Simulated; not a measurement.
# P3C: a trial structure relaxed, part 3 of 3

Where does this trial cell of P3C go when cell and atoms are let free?

DFT PBE, scalar-relativistic, plane waves, PAW. The steps go on from the part before.

### Step 7. Changing settings: ecutrho_ratio 9, xc pbesol, mixing.algorithm msr1, mixing.beta 0.1, mixing.ndim 16, ecutwfc left out

input.yaml

```yaml
crystal:
  lattice:
    - [0.0, 2.878001416, 2.878001416]
    - [2.878001416, 0.0, 2.878001416]
    - [2.878001416, 2.878001416, 0.0]
  atoms:
    - { symbol: P, position: [0.25, 0.25, 0.25] }
    - { symbol: P, position: [0.75, 0.75, 0.75] }
    - { symbol: P, position: [0.5, 0.5, 0.5] }
    - { symbol: C, position: [0.0, 0.0, 0.0] }
basis:
  ecutrho_ratio: 9
kpoints:
  mp_grid: { grid: [14, 14, 14] }
hamiltonian:
  xc: pbesol
scf:
  occupations: { method: gaussian, width: 0.1 }
  mixing: { algorithm: msr1, beta: 0.1, ndim: 16 }
output:
  forces: true
  eigenvalues: true
  stress: true
```

The run is started by

```sh
> dft run input.yaml --threads 1 --pin off --max-ram 2560MiB --backend cpu --events-out ev --progress --plain --runs-dir out
```

Log, cut to the lines that bear on the results:

```text
Warning: RAYON_NUM_THREADS=1 ignored (pool sized by the plan → 1); use --threads N
[...]
Pseudopotentials: kind: paw
Pseudopotential: P, paw, valence charge 5, recommended cutoff 420 eV (normal), P.paw
Pseudopotential: C, paw, valence charge 4, recommended cutoff 420 eV (normal), C.paw
Functional definition: PBEsol
[...]
Crystal: 4 atoms, lattice volume = 47.676 Å³
[...]
  atom   3  P      0.00000000    -0.00000000    -0.00000000
  atom   4  C     -0.00000000    -0.00000000    -0.00000000
[...]
--- Stress (GPa, compression-positive) ---
       -4.530047       0.000000       0.000000
       -0.000000      -4.530047       0.000000
        0.000000       0.000000      -4.530047
  P = ⅓ Tr σ = -4.5300 GPa (-45.300 kbar)
--- Band table (eV; the first three rows and the last of 104) ---
  k-point 0: bands = ["-5.4154", "4.4594", "4.9429", "7.6324", "7.6324", "7.6324", "7.6994", "7.6994", "7.6994", "8.8273", "9.6034", "9.6034", "9.6034", "15.0545"]
[...]
```

Wall time 5.7 s (1 thread of Intel Xeon at 2.70GHz, shared host); peak memory 0.43 GiB.

```csv
run,ending,energy change,pressure (GPa),gap (eV),force (eV/Å),cycles,time
step 6,converged,-,0.0,0.00,0.00,-,28 s
variant,converged,not comparable,-4.5,0.00,0.00,7,5.7 s
```

Total energies don't compare across a change of functional; the pressure goes from 0.0 to -4.5 GPa. The numerical grids changed too.

### Step 8. Results

What follows sums up all 3 parts. Changes of volume or cell count from the first structure of part 1.

| quantity | value |
| --- | --- |
| symmetry at the end (tolerance 0.05 Å) | space group Fm-3m (No. 225) |
| conventional cell | a = 5.756 Å, b = 5.756 Å, c = 5.756 Å, α = 90.00°, β = 90.00°, γ = 90.00° |
| volume | 11.92 Å³/atom |
| energy over the elements, black P | +1.58 eV/atom |
| gap on the mesh | none (metal) |

In words: The space group Fm-3m (No. 225) is kept, and the volume per atom shrinks by 37.6 % from the first guess. The formation energy is positive, so the separate elements lie lower. No finished test with a distortion of lower symmetry is shown, so the end may be a saddle point. Other magnetic orders were not searched.
